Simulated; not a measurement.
Geometry optimisation, DFT PBE, scalar-relativistic, plane waves, PAW.

input.yaml

```yaml
accuracy: low
crystal:
  lattice:
    - [-3.2494, -5.628126, 0.0]
    - [4.8741, -2.814063, 0.0]
    - [0.0, 0.0, 5.2038]
  atoms:
    - { symbol: Zn, position: [0.5, 0.3333333, 0.0] }
    - { symbol: Zn, position: [0.5, 0.6666667, 0.5] }
    - { symbol: O, position: [0.5, 0.3333333, 0.383] }
    - { symbol: O, position: [0.5, 0.6666667, 0.883] }
    - { symbol: Zn, position: [0.25, 0.8333333, 0.0] }
    - { symbol: Zn, position: [0.25, 0.1666667, 0.5] }
    - { symbol: O, position: [0.25, 0.8333333, 0.383] }
    - { symbol: O, position: [0.25, 0.1666667, 0.883] }
    - { symbol: Zn, position: [0.0, 0.3333333, 0.0] }
    - { symbol: Zn, position: [0.0, 0.6666667, 0.5] }
    - { symbol: O, position: [0.0, 0.3333333, 0.383] }
    - { symbol: O, position: [0.0, 0.6666667, 0.883] }
    - { symbol: Zn, position: [0.75, 0.8333333, 0.0] }
    - { symbol: Zn, position: [0.75, 0.1666667, 0.5] }
    - { symbol: O, position: [0.75, 0.8333333, 0.383] }
    - { symbol: O, position: [0.75, 0.1666667, 0.883] }
    - { symbol: Li, position: [0.5045739, 0.137454, 0.6883877], spin: 1.0 }
magnetization:
  spin_polarized: true
basis:
  ecutwfc: 420.0
kpoints:
  mp_grid: { grid: [2, 2, 2] }
hamiltonian:
  xc: pbe
  pseudopotentials: { kind: paw, paw: { folder: soft_1 } }
scf:
  occupations: { method: fermi_dirac, width: 0.05 }
  lower_state_search: "off"
relax:
  f_tol: 0.08
  max_steps: 25
  adjacent_minimum: "off"
output:
  write_density: true
  write_potential: true
  elf: true
  volumetric_format: npy
```

Run as:

```bash
$ dft run input.yaml --threads 2 --pin off --max-ram 5120MiB --backend cpu --events-out ev --progress --plain --runs-dir out
```

**Question.** Where does it end, and by what steps?

**Answer.** It converged. Limits of this set-up: coarse k mesh, a small cell, in which the defect meets its images, a typed lattice constant that wasn't relaxed here, low accuracy level. After 6 steps the energy has fallen by 2.183 eV; Li17 moved furthest, 0.76 Å. Joined: O4–Li17 (2.84 → 1.91 Å).

```csv
step,energy less start (eV),largest force component (eV/Å),accepted
0,0.0000,3.318,yes
1,-0.8457,2.316,yes
2,-1.8098,0.674,yes
3,-2.0090,0.486,yes
4,-2.1370,0.218,yes
5,-2.1775,0.140,yes
6,-2.1825,0.010,yes
```

```xyz
17
Lattice="-3.2494 -5.6281 0.0000 4.8741 -2.8141 0.0000 0.0000 0.0000 5.2038" Properties=species:S:1:pos:R:3
Zn 0.164 -3.849 0.034
Zn 1.505 -4.623 2.573
O -0.080 -3.708 1.983
O 1.775 -4.779 4.576
Zn 3.308 -3.688 0.119
Zn 0.150 -1.807 2.500
O 3.263 -3.821 2.073
O -0.033 -1.954 4.521
Zn 1.601 -0.926 -0.130
Zn 3.337 -1.929 2.638
O 1.765 -1.021 1.842
O 3.256 -1.882 4.595
Zn 1.597 -6.652 0.119
Zn -1.611 -4.857 2.500
O 1.689 -6.546 2.073
O -1.576 -4.625 4.520
Li -1.584 -2.840 3.804
```

Whether the end is a true minimum wasn't checked by a vibrational analysis.

Run time: 85 s on 2 threads of Intel(R) Xeon(R) Platinum 8175M CPU @ 2.50GHz (Skylake/Cascade Lake), on a shared host, peak memory 0.69 GiB.
